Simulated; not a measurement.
Debugging a check of PAW against all-electron LAPW of InSb3, space group Fm-3m (unnamed code's Python interface).

Input file `insb3.extxyz`:
```text
4
Lattice="0.0 3.794555 3.794555 3.794555 0.0 3.794555 3.794555 3.794555 0.0" Properties=species:S:1:pos:R:3 pbc="T T T"
In    0.00000000    0.00000000    0.00000000
Sb    1.89727750    1.89727750    1.89727750
Sb    5.69183250    5.69183250    5.69183250
Sb    3.79455500    3.79455500    3.79455500
```

Script `run_paw_lapw.py`:
```python
"""Checking the PAW result for InSb3 with LAPW."""

import dft
import numpy as np
import pandas as pd

KMESH = (4, 4, 4)
FILLING = "fixed"


def count_gap(report):
    # lowest empty less highest filled band, counting bands; zero where they overlap
    return max(report.get("gap_by_band_count_ev") or 0.0, 0.0)

structure = dft.Crystal.from_extxyz("insb3.extxyz")

calculation = (
    structure.calculation()
    .kpoints(*KMESH)
    .occupations(FILLING)
    .functional(dft.Functional.PBE)
    .stress()
    .forces()
    .band_table()
)
variants = {
    "PAW": calculation.pseudopotentials("paw"),
    "LAPW": calculation.pseudopotentials("all_electron", lapw=True),
}
# totals differ by the cores that each treatment holds, so compare what does not depend on them
rows = []
for label, variant in variants.items():
    r = variant.run(threads=1, backend="cpu").report
    levels = np.array(r["eigenvalues_ev"][0]) - r["fermi_energy_ev"]
    print(label, "levels at the first k-point near E_F:", np.round(levels[np.abs(levels) < 5], 3))
    rows.append((label, r["n_electrons"], np.trace(r["stress_gpa"]) / 3, count_gap(r)))
print(pd.DataFrame(rows, columns=["treatment", "electrons in bands", "P GPa", "gap by band count eV"]).round(4).to_string(index=False))
```

Output of `python run_paw_lapw.py`:
```text
DeckWarning: basis.ecutwfc = 420 eV, auto-derived from the records' recommended cutoffs: set by In (normal level)
RunWarning: iter 1: σ=0 fill of 29 bands saw a band overlap (occupied 12.1194 eV > unoccupied 8.6480 eV) — on an unconverged iterate often a transient of an unconverged empty band; one that stands at the close is told there (band_overlap_at_count); if the run fails to converge, the spectrum is likely genuinely metallic at σ=0 — use a smearing of finite width or the tetrahedron method (which not every kind of run takes: see the entry of scf.occupations.method in the input reference), with at [...]
RunWarning: a fill by count may have filled part of one level: at k-index 0 the highest filled band, 8.582958 eV, and the lowest empty band, 8.582958 eV, stand 2.665e-14 eV apart, within the solve's uncertainty, 3.162e-4 eV. If they are one level, whatever splits it, however little, can move the result. A smearing (`scf.occupations.method` with a `width`) well over the split that the run's distortions make, where the deck can take one, can fill the level evenly. On an open shell (a free atom, a [...]
RunWarning: the bands overlap at the fill by count (29 filled at each k-point of a channel): the highest filled level, 12.199958 eV at k-index 7, stands 3.6170 eV over the lowest empty one, 8.582958 eV at k-index 0, so that a fill of the lowest levels lies lower and no gap is reported. A metal, or a carrier in a host's bands, wants a smearing of finite width or the tetrahedron method (`scf.occupations.method`). A defect's level that its images broaden is meant whole, and this fill is then the [...]
PAW levels at the first k-point near E_F: [-3.653 -3.653 -3.653 -3.628 -3.617 -3.617 -3.617 -1.923 -1.923 -1.923
  2.261  2.261]
LAPW levels at the first k-point near E_F: [-3.653 -3.653 -3.653 -3.626 -3.617 -3.617 -3.617 -1.923 -1.923 -1.923
  2.263  2.263]
treatment  electrons in bands  P GPa  gap by band count eV
      PAW                58.0 0.7990                   0.0
     LAPW                90.0 0.8019                   0.0
```
(Warnings from the package without file and line, shortened, repeats left out.)

No error stopped it. What is wrong with the input all the same?

The fault: fixed occupations, though the bands overlap at this level of theory. The correction:

```diff
--- before
+++ after
@@ -7,3 +7,4 @@
 KMESH = (4, 4, 4)
-FILLING = "fixed"
+FILLING = "fermi_dirac"
+SMEARING_WIDTH = 0.05
 
@@ -19,3 +20,3 @@
     .kpoints(*KMESH)
-    .occupations(FILLING)
+    .occupations(FILLING, width=SMEARING_WIDTH)
     .functional(dft.Functional.PBE)
```

After the fix:

```console
$ python run_paw_lapw.py
DeckWarning: basis.ecutwfc = 420 eV, auto-derived from the records' recommended cutoffs: set by In (normal level)
PAW levels at the first k-point near E_F: [-2.455 -2.455 -2.455 -2.367 -2.367 -2.367 -2.3   -0.663 -0.663 -0.663
  3.507  3.507]
LAPW levels at the first k-point near E_F: [-2.455 -2.455 -2.455 -2.368 -2.368 -2.368 -2.298 -0.663 -0.663 -0.663
  3.508  3.508]
treatment  electrons in bands   P GPa  gap by band count eV
      PAW                58.0 -1.2842                   0.0
     LAPW                90.0 -1.2820                   0.0
```
(Warnings from the package without file and line.)

Caveats:
- The computed bands are complete only to about 3.5 eV above the Fermi level.
- The mesh is modest for a metal, so energies can be off by several to tens of meV an atom and pressures by half a GPa or more; differences at equal mesh fare better.
- A gap by band count of zero or less means overlapping bands, a metal.
- The structure comes from a database of computed cells and needn't be a stable or known phase.
- Gaps and levels are Kohn-Sham values on a finite set of k-points, without spin-orbit coupling.
- Pressure is positive in compression; the treatments may keep other shells as core, so totals and counts of electrons can differ.
- The whole script took 16 s on 1 thread of Arm Neoverse V1, with other jobs on the host, peak memory 0.57 GiB.
